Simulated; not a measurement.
# LiRh (P-6m2): magnetic orders compared

Aim: at the geometry relaxed with parallel moments, start LiRh (P-6m2) in several magnetic orders and compare their energies.

Program: an electronic-structure code. Level of theory: DFT LDA, scalar-relativistic, plane waves, PAW. These are calculated values, not measurements.

### 1 The starting structure

The structure is hexagonal, space group P-6m2 (No. 187). The conventional cell has a = 2.603 Å, b = 2.603 Å, c = 4.259 Å, α = 90.00°, β = 90.00°, γ = 120.00°. Li (site symmetry -6m2) has 6 Li at 2.60 Å and 6 Rh at 2.61 Å as nearest neighbours. Rh (site symmetry -6m2) has 6 Rh at 2.60 Å and 6 Li at 2.61 Å as nearest neighbours.

Coordinates:

```
Li Rh
1.0
     2.60295    0.00000    0.00000
    -1.30147    2.25422    0.00000
     0.00000    0.00000    4.25905
Li Rh
1 1
Direct
  0.00000 0.00000 0.50000
  0.66667 0.33333 0.00000
```

This cell comes from an earlier session at LDA: 12.495 Å³/atom at -0.02 GPa, on a 20×20×10 mesh.

### 2 Ferromagnetic, larger cell

input.yaml

```yaml
crystal:
  lattice:
    - [2.6029467376, 0.0, 0.0]
    - [-1.3014733688, 2.2542179995, 0.0]
    - [0.0, 0.0, 8.5181013327]
  atoms:
    - { symbol: Li, position: [0.0, 0.0, 0.25] }
    - { symbol: Rh, position: [0.6666666667, 0.3333333333, 0.0], spin: 1.0 }
    - { symbol: Li, position: [0.0, 0.0, 0.75] }
    - { symbol: Rh, position: [0.6666666667, 0.3333333333, 0.5], spin: 1.0 }
basis:
  ecutwfc: 420
  ecutrho_ratio: 4
kpoints:
  mp_grid: { grid: [20, 20, 6] }
hamiltonian:
  xc: lda
scf:
  occupations: { method: gaussian, width: 0.05 }
  lower_state_search: "off"
output:
  forces: true
  stress: true
  eigenvalues: true
  populations: true
magnetization:
  spin_polarized: true
```

Started as:

```bash
$ dft run input.yaml --threads 2 --pin off --max-ram 5120MiB --backend cpu --events-out ev --progress --plain --runs-dir out
```

Output (excerpt; [...] marks lines left out):

```text
Warning: RAYON_NUM_THREADS=2 ignored (pool sized by the plan → 2); use --threads N
[...]
Pseudopotentials: kind: paw
Pseudopotential: Li, paw, valence charge 3, recommended cutoff 420 eV (normal), Li.paw
Pseudopotential: Rh, paw, valence charge 17, recommended cutoff 420 eV (normal), Rh.paw
Functional definition: SPW92
[...]
Crystal: 4 atoms, lattice volume = 49.981 Å³
Basis set: ecut = 420 eV, 1019 PW (Γ)
Bands: 26, of which v1, the nominal top of the filled ones, is band 20 counted from 1 (19 counted from 0)
Symmetry: 24 space group operations
Space group: P-6m2 (ITA 187), of the structure as read, at distance tolerance 3.7e-5 Å
Magnetic group: BNS 187.209 (UNI 1439), of the structure as read, at distance tolerance 3.7e-5 Å
k-points: 176 of 2400 (time reversal used)
[...]
Starting moments: Σ|m| = 2 μB on 2 of 4 sites
[...]
SCF iter   1: F=—  HF=-12964.603030 eV  |F-HF|=—  |Δ(HF+E_count)|=         —  Δρ=1.07e-1 (↑1.07e-1 ↓5.74e-2)  dr2=2.10e1  dr2_m=4.55e-1  M=0.985 μB ∫|m|=0.988 μB  β_m=0.30  ethr=3.10e-3  ⟨swp⟩=5.2  Hψ=33741  notcnv=0
[...]
spin-set hold released at iteration 8 (site moments contracting): the magnetisation degrees of freedom join the quasi-Newton model from the next iteration; the mixer history was flushed
[...]
SCF iter  19: F=-12961.247410 eV  HF=-12961.247410 eV  |F-HF|=0.00e0  |Δ(HF+E_count)|=  7.28e-11  Δρ=8.30e-8 (↑8.30e-8 ↓5.16e-8)  dr2=1.15e-12  dr2_m=1.63e-12  M=-0.000 μB ∫|m|=0.000 μB  ethr=1.00e-12  ⟨swp⟩=1.0  Hψ=23029  notcnv=0
the search or the solves at the SCF's close seem to have found levels that the self-consistency loop had missed (the run counts 1). By its estimate they hold under 1e-12 electrons; where the run keeps them, the occupations were computed again with them
WARN: the starting moments were not kept: the SCF closed with an absolute magnetisation of 4.6e-6 μB, where they sum to 2 μB in size (2 sites). That is at most 0.1 of that sum. Measured as dr2_m measures the in/out step, that magnetisation stands 5.0e-12 eV from none, at or under the [...]
SCF converged after 19 iterations
Magnetization: -0.0000 μB (20.0000 up, 20.0000 down)
Absolute magnetization: 0.0000 μB (∫|ρ↑−ρ↓|, with the PAW one-centre terms)
Spin contamination: 0.0000 ħ² per cell (⟨S²⟩ above its minimum at these occupations)
Per-site moments (μB) at R_I (Å): [(1.9947900242146815e-7, 1.0737155292696625), (-1.85773181242323e-6, 1.0737155292696625), (1.994790024214682e-7, 1.0737155292696625), (-1.8577318124232302e-6, 1.0737155292696625)]
Free energy (F): -12961.247410 eV
[...]
E sigma→0 (E₀):  -12961.244601 eV
Entropy (-TS):   -0.005618 eV (-1.405 meV/atom)
Fermi energy:    13.011227 eV
[...]
--- Forces (eV/Å), atoms counted from 1 ---
  atom   1  Li    -0.00000000    -0.00000000    -0.00000000
  atom   2  Rh    -0.00000000    -0.00000000    -0.00000000
  atom   3  Li    -0.00000000    -0.00000000    -0.00000000
  atom   4  Rh    -0.00000000    -0.00000000    -0.00000000
[...]
--- Stress (GPa, compression-positive) ---
       -0.009977       0.000000      -0.000000
       -0.000000      -0.009977       0.000000
       -0.000000       0.000000      -0.041151
  P = ⅓ Tr σ = -0.0204 GPa (-0.204 kbar)
--- Band table (eV; the first three rows and the last of 352) ---
[... band rows left out ...]
[...]
--- Löwdin populations: 4 sites ---
  site symbol       q [e]    m [muB]
     0     Li      2.5029     0.0000
     1     Rh     17.3266    -0.0000
     2     Li      2.5029     0.0000
     3     Rh     17.3266    -0.0000
  spilling = 0.008523 (of n_electrons = 40.000000)
```

Wall time 49 s (2 threads of Arm Neoverse V2, shared host); peak memory 0.63 GiB.

Read off: volume 12.495 Å³/atom, pressure -0.02 GPa, metallic, no moment left.

### 3 Antiferromagnetic, propagation vector (0, 0, 1/2)

Changes to input.yaml since step 2:

```diff
@@ -9,3 +9,3 @@
     - { symbol: Li, position: [0.0, 0.0, 0.75] }
-    - { symbol: Rh, position: [0.6666666667, 0.3333333333, 0.5], spin: 1.0 }
+    - { symbol: Rh, position: [0.6666666667, 0.3333333333, 0.5], spin: -1.0 }
 basis:
```

Started as:

```bash
$ dft run input.yaml --threads 2 --pin off --max-ram 5120MiB --backend cpu --events-out ev --progress --plain --runs-dir out
```

Output (excerpt; [...] marks lines left out):

```text
Warning: RAYON_NUM_THREADS=2 ignored (pool sized by the plan → 2); use --threads N
[...]
[... 4 set-up lines as earlier in the session ...]
[...]
Crystal: 4 atoms, lattice volume = 49.981 Å³
Basis set: ecut = 420 eV, 1019 PW (Γ)
Bands: 26, of which v1, the nominal top of the filled ones, is band 20 counted from 1 (19 counted from 0)
Symmetry: 12 space group operations
[... 1 set-up line as earlier in the session ...]
Magnetic group: BNS 187.214 (UNI 1444), of the structure as read, at distance tolerance 3.7e-5 Å
k-points: 176 of 2400 (time reversal used)
[...]
Starting moments: Σ|m| = 2 μB on 2 of 4 sites
Starting magnetic order: antiferromagnet; a translation exchanges its spin sublattices: spin-degenerate at every k-point
[...]
WARN: the starting moments were not kept: the SCF closed with an absolute magnetisation of 1.6e-5 μB, where they sum to 2 μB in size (2 sites). That is at most 0.1 of that sum. Measured as dr2_m measures the in/out step, that magnetisation stands 8.5e-11 eV from none, at or under the [...]
Per-site moments (μB) at R_I (Å): [(-7.075071315696345e-23, 1.0737155292696625), (-7.634739227181546e-6, 1.0737155292696625), (3.240831818531342e-22, 1.0737155292696625), (7.634739227181546e-6, 1.0737155292696625)]
Free energy (F): -12961.247410 eV
[...]
E sigma→0 (E₀):  -12961.244601 eV
Entropy (-TS):   -0.005618 eV (-1.405 meV/atom)
Fermi energy:    13.011227 eV
[...]
--- Forces (eV/Å), atoms counted from 1 ---
  atom   1  Li     0.00000000    -0.00000000    -0.00000000
  atom   2  Rh    -0.00000000    -0.00000000    -0.00000000
  atom   3  Li     0.00000000    -0.00000000     0.00000000
  atom   4  Rh    -0.00000000    -0.00000000    -0.00000000
[...]
--- Stress (GPa, compression-positive) ---
       -0.009969      -0.000000      -0.000000
       -0.000000      -0.009969       0.000000
       -0.000000       0.000000      -0.041168
  P = ⅓ Tr σ = -0.0204 GPa (-0.204 kbar)
--- Band table (eV; the first three rows and the last of 352) ---
[... band rows left out ...]
[...]
--- Löwdin populations: 4 sites ---
  site symbol       q [e]    m [muB]
     0     Li      2.5029     0.0000
     1     Rh     17.3266    -0.0000
     2     Li      2.5029     0.0000
     3     Rh     17.3266     0.0000
  spilling = 0.008523 (of n_electrons = 40.000000)
```

It took 25 s on 2 threads of Arm Neoverse V2, shared host; peak memory 0.57 GiB.

Result: volume 12.495 Å³/atom, pressure -0.02 GPa, a metal on this mesh, no moment left.

In this order, neighbours among magnetic atoms: 6 of 6 parallel, 6 of 8 parallel (shell by shell, nearest first).

### 4 Ferromagnetic, larger cell

input.yaml

```yaml
crystal:
  lattice:
    - [0.0, 0.0, 4.2590506663]
    - [2.6029467376, 0.0, 0.0]
    - [0.0, 4.508435999, 0.0]
  atoms:
    - { symbol: Li, position: [0.5, 0.0, 0.0] }
    - { symbol: Rh, position: [0.0, 0.5, 0.1666666667], spin: 1.0 }
    - { symbol: Li, position: [0.5, 0.5, 0.5] }
    - { symbol: Rh, position: [0.0, 1.0, 0.6666666667], spin: 1.0 }
basis:
  ecutwfc: 420
  ecutrho_ratio: 4
kpoints:
  mp_grid: { grid: [10, 18, 10] }
hamiltonian:
  xc: lda
scf:
  occupations: { method: gaussian, width: 0.05 }
  lower_state_search: "off"
output:
  forces: true
  stress: true
  eigenvalues: true
  populations: true
magnetization:
  spin_polarized: true
```

Started as:

```bash
$ dft run input.yaml --threads 2 --pin off --max-ram 5120MiB --backend cpu --events-out ev --progress --plain --runs-dir out
```

Output (excerpt; [...] marks lines left out):

```text
Warning: RAYON_NUM_THREADS=2 ignored (pool sized by the plan → 2); use --threads N
[...]
[... 4 set-up lines as earlier in the session ...]
[...]
Crystal: 4 atoms, lattice volume = 49.981 Å³
Basis set: ecut = 420 eV, 1001 PW (Γ)
Bands: 26, of which v1, the nominal top of the filled ones, is band 20 counted from 1 (19 counted from 0)
Symmetry: 8 space group operations
[... 1 set-up line as earlier in the session ...]
Magnetic group: BNS 187.209 (UNI 1439), of the structure as read, at distance tolerance 3.7e-5 Å
k-points: 360 of 1800 (time reversal used)
[...]
Starting moments: Σ|m| = 2 μB on 2 of 4 sites
[...]
SCF iter   1: F=—  HF=-12964.601961 eV  |F-HF|=—  |Δ(HF+E_count)|=         —  Δρ=1.06e-1 (↑1.06e-1 ↓5.69e-2)  dr2=2.05e1  dr2_m=4.48e-1  M=0.997 μB ∫|m|=1.000 μB  β_m=0.30  ethr=3.10e-3  ⟨swp⟩=5.1  Hψ=68450  notcnv=0
[...]
WARN: the starting moments were not kept: the SCF closed with an absolute magnetisation of 3.0e-6 μB, where they sum to 2 μB in size (2 sites). That is at most 0.1 of that sum. Measured as dr2_m measures the in/out step, that magnetisation stands 3.5e-12 eV from none, at or under the [...]
Per-site moments (μB) at R_I (Å): [(-2.8723579057061206e-8, 1.07371552926), (1.3600184979316248e-6, 1.07371552926), (-2.8723579057061176e-8, 1.07371552926), (1.3600184979316248e-6, 1.07371552926)]
Free energy (F): -12961.256660 eV
[...]
E sigma→0 (E₀):  -12961.254669 eV
Entropy (-TS):   -0.003983 eV (-0.996 meV/atom)
Fermi energy:    13.016029 eV
[...]
--- Forces (eV/Å), atoms counted from 1 ---
  atom   1  Li     0.00000000     0.00033214     0.00000000
  atom   2  Rh     0.00000000    -0.00033169     0.00000000
  atom   3  Li     0.00000000     0.00033214     0.00000000
  atom   4  Rh     0.00000000    -0.00033169     0.00000000
[...]
--- Stress (GPa, compression-positive) ---
       -0.357600       0.000000       0.000000
        0.000000       0.190651      -0.000000
        0.000000      -0.000000      -0.106623
  P = ⅓ Tr σ = -0.0912 GPa (-0.912 kbar)
--- Band table (eV; the first three rows and the last of 720) ---
[... band rows left out ...]
[...]
--- Löwdin populations: 4 sites ---
  site symbol       q [e]    m [muB]
     0     Li      2.5036    -0.0000
     1     Rh     17.3240     0.0000
     2     Li      2.5036    -0.0000
     3     Rh     17.3240     0.0000
  spilling = 0.008620 (of n_electrons = 40.000000)
```

Run time: 86 s. Hardware: 2 threads of Arm Neoverse V2, shared host; peak memory 0.94 GiB.

Read off: volume 12.495 Å³/atom, pressure -0.09 GPa, metallic, no moment left.

### 5 Antiferromagnetic, propagation vector (0, 1/2, 0)

Changes to input.yaml since step 4:

```diff
@@ -9,3 +9,3 @@
     - { symbol: Li, position: [0.5, 0.5, 0.5] }
-    - { symbol: Rh, position: [0.0, 1.0, 0.6666666667], spin: 1.0 }
+    - { symbol: Rh, position: [0.0, 1.0, 0.6666666667], spin: -1.0 }
 basis:
```

Started as:

```bash
$ dft run input.yaml --threads 2 --pin off --max-ram 5120MiB --backend cpu --events-out ev --progress --plain --runs-dir out
```

Output (excerpt; [...] marks lines left out):

```text
Warning: RAYON_NUM_THREADS=2 ignored (pool sized by the plan → 2); use --threads N
[...]
[... 4 set-up lines as earlier in the session ...]
[...]
Crystal: 4 atoms, lattice volume = 49.981 Å³
Basis set: ecut = 420 eV, 1001 PW (Γ)
Bands: 26, of which v1, the nominal top of the filled ones, is band 20 counted from 1 (19 counted from 0)
Symmetry: 4 space group operations
Space group: Pmm2 (ITA 25), of the structure as read, at distance tolerance 3.7e-5 Å
Magnetic group: BNS 25.64 (UNI 162), of the structure as read, at distance tolerance 3.7e-5 Å
k-points: 360 of 1800 (time reversal used)
[...]
Starting moments: Σ|m| = 2 μB on 2 of 4 sites
Starting magnetic order: antiferromagnet; a translation exchanges its spin sublattices: spin-degenerate at every k-point
[...]
WARN: the starting moments were not kept: the SCF closed with an absolute magnetisation of 1.8e-6 μB, where they sum to 2 μB in size (2 sites). That is at most 0.1 of that sum. Measured as dr2_m measures the in/out step, that magnetisation stands 1.1e-12 eV from none, at or under the [...]
Per-site moments (μB) at R_I (Å): [(1.8680445712660913e-8, 1.07371552926), (-8.055275083838114e-7, 1.07371552926), (-1.8680445712660943e-8, 1.07371552926), (8.055275083838114e-7, 1.07371552926)]
Free energy (F): -12961.256660 eV
[...]
E sigma→0 (E₀):  -12961.254669 eV
Entropy (-TS):   -0.003984 eV (-0.996 meV/atom)
Fermi energy:    13.016027 eV
[...]
--- Forces (eV/Å), atoms counted from 1 ---
  atom   1  Li     0.00000000     0.00033224     0.00000000
  atom   2  Rh     0.00000000    -0.00033201     0.00000000
  atom   3  Li     0.00000000     0.00033224     0.00000000
  atom   4  Rh     0.00000000    -0.00033201     0.00000000
[...]
--- Stress (GPa, compression-positive) ---
       -0.357571       0.000000       0.000000
        0.000000       0.190678       0.000000
        0.000000       0.000000      -0.106569
  P = ⅓ Tr σ = -0.0912 GPa (-0.912 kbar)
--- Band table (eV; the first three rows and the last of 720) ---
[... band rows left out ...]
[...]
--- Löwdin populations: 4 sites ---
  site symbol       q [e]    m [muB]
     0     Li      2.5036     0.0000
     1     Rh     17.3240    -0.0000
     2     Li      2.5036    -0.0000
     3     Rh     17.3240     0.0000
  spilling = 0.008620 (of n_electrons = 40.000000)
```

Run time: 44 s. Hardware: 2 threads of Arm Neoverse V2, shared host; peak memory 0.81 GiB.

In short: volume 12.495 Å³/atom, pressure -0.09 GPa, no gap, no moment left.

In this order, neighbours among magnetic atoms: 2 of 6 parallel, 4 of 8 parallel (shell by shell, nearest first).

### 6 Ferromagnetic, larger cell

input.yaml

```yaml
crystal:
  lattice:
    - [2.6029467376, 0.0, 0.0]
    - [0.0, 4.508435999, 0.0]
    - [-1.3014733688, 2.2542179995, 4.2590506663]
  atoms:
    - { symbol: Li, position: [0.25, -0.25, 0.5] }
    - { symbol: Rh, position: [0.5, 0.1666666667, 0.0], spin: 1.0 }
    - { symbol: Li, position: [0.75, 0.25, 0.5] }
    - { symbol: Rh, position: [1.0, 0.6666666667, 0.0], spin: 1.0 }
basis:
  ecutwfc: 420
  ecutrho_ratio: 4
kpoints:
  mp_grid: { grid: [18, 18, 18] }
hamiltonian:
  xc: lda
scf:
  occupations: { method: gaussian, width: 0.05 }
  lower_state_search: "off"
output:
  forces: true
  stress: true
  eigenvalues: true
  populations: true
magnetization:
  spin_polarized: true
```

Started as:

```bash
$ dft run input.yaml --threads 2 --pin off --max-ram 5120MiB --backend cpu --events-out ev --progress --plain --runs-dir out
```

Output (excerpt; [...] marks lines left out):

```text
Warning: RAYON_NUM_THREADS=2 ignored (pool sized by the plan → 2); use --threads N
[...]
[... 4 set-up lines as earlier in the session ...]
[...]
Crystal: 4 atoms, lattice volume = 49.981 Å³
Basis set: ecut = 420 eV, 1021 PW (Γ)
Bands: 26, of which v1, the nominal top of the filled ones, is band 20 counted from 1 (19 counted from 0)
[... 2 set-up lines as earlier in the session ...]
Magnetic group: BNS 187.209 (UNI 1439), of the structure as read, at distance tolerance 3.7e-5 Å
k-points: 865 of 5832 (time reversal used)
[...]
Starting moments: Σ|m| = 2 μB on 2 of 4 sites
[...]
SCF iter   1: F=—  HF=-12964.603055 eV  |F-HF|=—  |Δ(HF+E_count)|=         —  Δρ=1.06e-1 (↑1.06e-1 ↓5.71e-2)  dr2=2.06e1  dr2_m=4.45e-1  M=0.992 μB ∫|m|=0.996 μB  β_m=0.30  ethr=3.10e-3  ⟨swp⟩=5.2  Hψ=166019  notcnv=0
[...]
WARN: the starting moments were not kept: the SCF closed with an absolute magnetisation of 2.3e-6 μB, where they sum to 2 μB in size (2 sites). That is at most 0.1 of that sum. Measured as dr2_m measures the in/out step, that magnetisation stands 1.7e-12 eV from none, at or under the [...]
Per-site moments (μB) at R_I (Å): [(8.763295590706676e-8, 1.07371552926), (-5.254543460930342e-7, 1.07371552926), (8.763295590706677e-8, 1.07371552926), (-5.254543460930342e-7, 1.07371552926)]
Free energy (F): -12961.260457 eV
[...]
E sigma→0 (E₀):  -12961.258395 eV
Entropy (-TS):   -0.004123 eV (-1.031 meV/atom)
Fermi energy:    13.026398 eV
[...]
--- Forces (eV/Å), atoms counted from 1 ---
  atom   1  Li     0.00000000     0.00185954     0.00000000
  atom   2  Rh    -0.00000000    -0.00185950     0.00000000
  atom   3  Li     0.00000000     0.00185954     0.00000000
  atom   4  Rh    -0.00000000    -0.00185950     0.00000000
[...]
--- Stress (GPa, compression-positive) ---
       -0.375524       0.000000       0.000000
        0.000000       0.180247       0.000000
        0.000000       0.000000      -0.126385
  P = ⅓ Tr σ = -0.1072 GPa (-1.072 kbar)
--- Band table (eV; the first three rows and the last of 1730) ---
[... band rows left out ...]
[...]
--- Löwdin populations: 4 sites ---
  site symbol       q [e]    m [muB]
     0     Li      2.5026     0.0000
     1     Rh     17.3257    -0.0000
     2     Li      2.5026     0.0000
     3     Rh     17.3257    -0.0000
  spilling = 0.008582 (of n_electrons = 40.000000)
```

It took 3.9 min on 2 threads of Arm Neoverse V2, shared host; peak memory 1.9 GiB.

In short: volume 12.495 Å³/atom, pressure -0.11 GPa, metallic, no moment left.

### 7 Antiferromagnetic, propagation vector (0, 1/2, 1/2)

Changes to input.yaml since step 6:

```diff
@@ -9,3 +9,3 @@
     - { symbol: Li, position: [0.75, 0.25, 0.5] }
-    - { symbol: Rh, position: [1.0, 0.6666666667, 0.0], spin: 1.0 }
+    - { symbol: Rh, position: [1.0, 0.6666666667, 0.0], spin: -1.0 }
 basis:
```

Started as:

```bash
$ dft run input.yaml --threads 2 --pin off --max-ram 5120MiB --backend cpu --events-out ev --progress --plain --runs-dir out
```

Output (excerpt; [...] marks lines left out):

```text
Warning: RAYON_NUM_THREADS=2 ignored (pool sized by the plan → 2); use --threads N
[...]
[... 4 set-up lines as earlier in the session ...]
[...]
Crystal: 4 atoms, lattice volume = 49.981 Å³
Basis set: ecut = 420 eV, 1021 PW (Γ)
Bands: 26, of which v1, the nominal top of the filled ones, is band 20 counted from 1 (19 counted from 0)
[... 1 set-up line as earlier in the session ...]
Space group: Imm2 (ITA 44), of the structure as read, at distance tolerance 3.7e-5 Å
Magnetic group: BNS 44.234 (UNI 332), of the structure as read, at distance tolerance 3.7e-5 Å
k-points: 865 of 5832 (time reversal used)
[...]
Starting moments: Σ|m| = 2 μB on 2 of 4 sites
Starting magnetic order: antiferromagnet; a translation exchanges its spin sublattices: spin-degenerate at every k-point
[...]
WARN: the starting moments were not kept: the SCF closed with an absolute magnetisation of 3.1e-7 μB, where they sum to 2 μB in size (2 sites). That is at most 0.1 of that sum. Measured as dr2_m measures the in/out step, that magnetisation stands 3.2e-14 eV from none, at or under the [...]
Per-site moments (μB) at R_I (Å): [(-1.28514330986089e-16, 1.07371552926), (9.582005380344667e-8, 1.07371552926), (1.285143269037672e-16, 1.07371552926), (-9.582005380344666e-8, 1.07371552926)]
Free energy (F): -12961.260457 eV
[...]
E sigma→0 (E₀):  -12961.258395 eV
Entropy (-TS):   -0.004123 eV (-1.031 meV/atom)
Fermi energy:    13.026392 eV
[...]
--- Forces (eV/Å), atoms counted from 1 ---
  atom   1  Li     0.00000000     0.00185991    -0.00000000
  atom   2  Rh     0.00000000    -0.00185981     0.00000000
  atom   3  Li     0.00000000     0.00185991     0.00000000
  atom   4  Rh     0.00000000    -0.00185981     0.00000000
[...]
--- Stress (GPa, compression-positive) ---
       -0.375542       0.000000       0.000000
        0.000000       0.180218       0.000000
        0.000000       0.000000      -0.126409
  P = ⅓ Tr σ = -0.1072 GPa (-1.072 kbar)
--- Band table (eV; the first three rows and the last of 1730) ---
[... band rows left out ...]
[...]
--- Löwdin populations: 4 sites ---
  site symbol       q [e]    m [muB]
     0     Li      2.5026    -0.0000
     1     Rh     17.3257     0.0000
     2     Li      2.5026    -0.0000
     3     Rh     17.3257    -0.0000
  spilling = 0.008582 (of n_electrons = 40.000000)
```

Wall time 1.9 min (2 threads of Arm Neoverse V2, shared host); peak memory 1.5 GiB.

In short: volume 12.495 Å³/atom, pressure -0.11 GPa, a metal on this mesh, no moment left.

In this order, neighbours among magnetic atoms: 2 of 6 parallel, 2 of 8 parallel (shell by shell, nearest first).

(Continued in part 2 of 2.)
